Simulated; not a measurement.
# Ir (Fm-3m): surface slab in Python

Wanted for Ir (Fm-3m): a surface slab.

The COD entry's cell or inner coordinates are ideal or old and differ from later refinements, so a difference from it is no clean test against experiment.

Computed with an electronic-structure code, driven from Python. Level of theory: DFT PBE, plane waves, PAW.

## (1) The structure

The structure is cubic, space group Fm-3m (No. 225). The conventional cell has a = 3.831 Å, b = 3.831 Å, c = 3.831 Å, α = 90.00°, β = 90.00°, γ = 90.00°. Ir (site symmetry m-3m) has 12 Ir at 2.71 Å as nearest neighbours.

No structure file is read: the coordinates are typed or built in the script.

## (2) The code

Input file ir.py:

```python
"""Slab calculation for Ir."""

import warnings

import dft as az
from ase import Atoms
from ase.build import surface
import numpy as np

warnings.simplefilter("ignore", az.DeckWarning)

atoms = Atoms(
    ["Ir"],
    scaled_positions=[
        (0.0, 0.0, 0.0),
    ],
    cell=[
        (0.0, 1.9156, 1.9156),
        (1.9156, 0.0, 1.9156),
        (1.9156, 1.9156, 0.0),
    ],
    pbc=True,
)
# Miller indices count the vectors of the cell as typed
slab = surface(atoms, (1, 1, 0), 5, vacuum=6.0)
slab.pbc = True

print(slab.get_chemical_formula(), "area {:.3f} A^2, cell height {:.2f} A".format(np.linalg.norm(np.cross(slab.cell[0], slab.cell[1])), slab.cell[2, 2]))


def settings(structure):
    return (
        az.Crystal.from_ase(structure).calculation()
        .occupations("Methfessel-Paxton")
    )


base = settings(slab)
base = base.kpoints(7, 7, 1).electric_field(axis=3, dipole_correction=True)
base = base.relax(force_tolerance=0.03, max_steps=30)
out = base.run(threads=1, pin="off")
r = out.report

print(f"slab free energy {r['free_energy_ev']:.4f} eV, Fermi level {r['fermi_energy_ev']:.3f} eV")
face = r["work_function"]
print("work function (eV), upper and lower face:", *(round(face[k], 3) for k in ("phi_plus_ev", "phi_minus_ev") if face.get(k) is not None))
print(f"dipole {face['dipole_moment_e_ang']:+.4f} e A")

# two faces, so half the excess energy for each
bulk = settings(atoms).kpoints(12, 12, 12).run(threads=1, pin="off").report
excess = r["free_energy_ev"] - bulk["free_energy_ev"] * len(slab) / len(atoms)
area = np.linalg.norm(np.cross(slab.cell[0], slab.cell[1]))
print(f"mean surface energy {excess / (2 * area) * 16.02177:.3f} J/m^2 ({1000 * excess / (2 * area):.1f} meV/A^2)")

print("atom   z before  z after (A)")
for atom, site in zip(slab, out.lattice.sites):
    print(f"{atom.symbol:3s} {atom.z:9.3f} {site.position_ang[2]:9.3f}")
```

## (3) The run

Command:

```console
> python ir.py
```

The program printed:

```text
Ir5 area 7.339 A^2, cell height 19.66 A
RunWarning: efield: at this solve's end the planar-averaged density reaches 3.79e-5 e/Å³ inside the ramp window [0.8991, 0.1009] (bound 1e-5 e/Å³); the window's nearer edge stands 4.02 Å from this solve's nearest atom along the axis. Its work functions, free energy, forces, stress, dipole, levels and responses can be off, and this figure does not tell by how much. A short vacuum, a low `basis.ecutwfc` or `basis.ecutrho_ratio` and negative occupations (`scf.occupations.method`) can put density there. See the manual's quickstart, § The vacuum guard
slab free energy -59674.0229 eV, Fermi level 9.819 eV
work function (eV), upper and lower face: 5.52 5.52
dipole -0.0000 e A
mean surface energy 2.775 J/m^2 (173.2 meV/A^2)
atom   z before  z after (A)
Ir      6.000     5.999
Ir      7.916     7.855
Ir      9.831     9.831
Ir     11.747    11.808
Ir     13.662    13.663
```

(Warnings from the package without file and line, repeats left out.)

Run time: 28 s. Hardware: 1 thread of Arm Neoverse V1, shared host; peak memory 0.47 GiB.

Lines on the test bed's own set-up are left out of the output.

## (4) Run by run

One row for each of the 2 runs:

| run | kind of run | system | space group at the end | k mesh | efield.axis | efield.dipole_correction | energy from run 2 (meV/atom) | SCF cycles in all | CPU time (s) |
| --- | --- | --- | --- | --- | --- | --- | --- | --- | --- |
| 1 | relaxation | Ir (5 atoms) | P4/mmm | [7, 7, 1] | 3 | yes | 508.42 | 30 | 26 |
| 2 | single point | Ir (1 atom) | Fm-3m | [12, 12, 12] | not set | not set | 0.00 | 5 | 0.64 |

Energies are free energies F = E - TS of the smeared occupations. 

## (5) How the relaxation of run 1 went

Relaxation path:

| step | energy from step 1 (eV/cell) | largest force component (eV/Å) |
| --- | --- | --- |
| 1 | 0.0000 | 1.2448 |
| 2 | 0.0325 | 1.3962 |
| 3 | -0.0749 | 0.1214 |
| 4 | -0.0760 | 0.0370 |
| 5 | -0.0761 | 0.0008 |

Step 1 is the start. Step 2 was tried and not accepted.

## (6) Work function (run 1)

(z (Å), potential (eV)): (0.0, 15.34), (0.4, 15.34), (0.9, 15.34), (1.3, 15.34), (1.7, 15.34), (2.3, 15.34), (2.8, 15.33), (3.2, 15.30), (3.6, 15.22), (4.1, 14.95), (4.5, 14.05), (5.0, 11.03), (5.4, 0.80), (6.0, -10.77), (6.4, -5.71), (6.8, 3.62), (7.3, -2.14), (7.7, -10.78), (8.2, -8.36), (8.6, 2.44), (9.0, 3.82), (9.5, -6.90), (10.0, -9.58), (10.5, 0.52), (10.9, 5.01), (11.4, -5.12), (11.8, -11.37), (12.2, -5.80), (12.7, 3.68), (13.1, -2.17), (13.5, -10.39), (14.1, -3.51), (14.6, 8.68), (15.0, 13.41), (15.4, 14.76), (15.9, 15.16), (16.3, 15.29), (16.7, 15.32), (17.2, 15.33), (17.8, 15.34), (18.2, 15.34), (18.6, 15.34), (19.1, 15.34), (19.5, 15.34)

The table samples the curve, which swings with the atomic planes.

Vacuum levels 15.339 and 15.339 eV, Fermi level 9.819 eV.

## (7) Results

```
                                                 quantity           value
                                      mean surface energy      2.775 J/m²
                                            runs compared               2
                         moves of the relaxation of run 1               3
                                   energy gained in run 1   15.2 meV/atom
                    last largest force component of run 1     0.0008 eV/Å
vacuum level less Fermi level, upper / lower face (run 1)  5.52 / 5.52 eV
```

In words: Miller indices refer to the cell that the script starts from. The surface energy is the mean of both faces of a thin slab, not converged with thickness. Run 1: After 3 moves the largest shift is 0.061 Å. Both faces give the same value. The density doesn't vanish in the vacuum (a short gap or a low cutoff), which blurs the vacuum level. The mesh is modest for a metal, so energies can be off by several to tens of meV an atom and pressures by half a GPa or more; differences at equal mesh fare better. An absolute Fermi energy rests on an arbitrary zero of the periodic potential and has no direct meaning. Of the deposited cell: the entry's cell lengths or inner coordinates differ somewhat from later room-temperature determinations. Spin-orbit coupling, which matters for elements this heavy, is left out. No functional is typed, so the default, PBE, holds. The slab is thin and cut from the structure as given; a cut can leave two unlike or polar faces, and the surface energy is then their mean. Miller indices refer to the vectors of the cell as typed, and the lattice isn't relaxed for this functional, so relaxation and surface energy can hold strain.
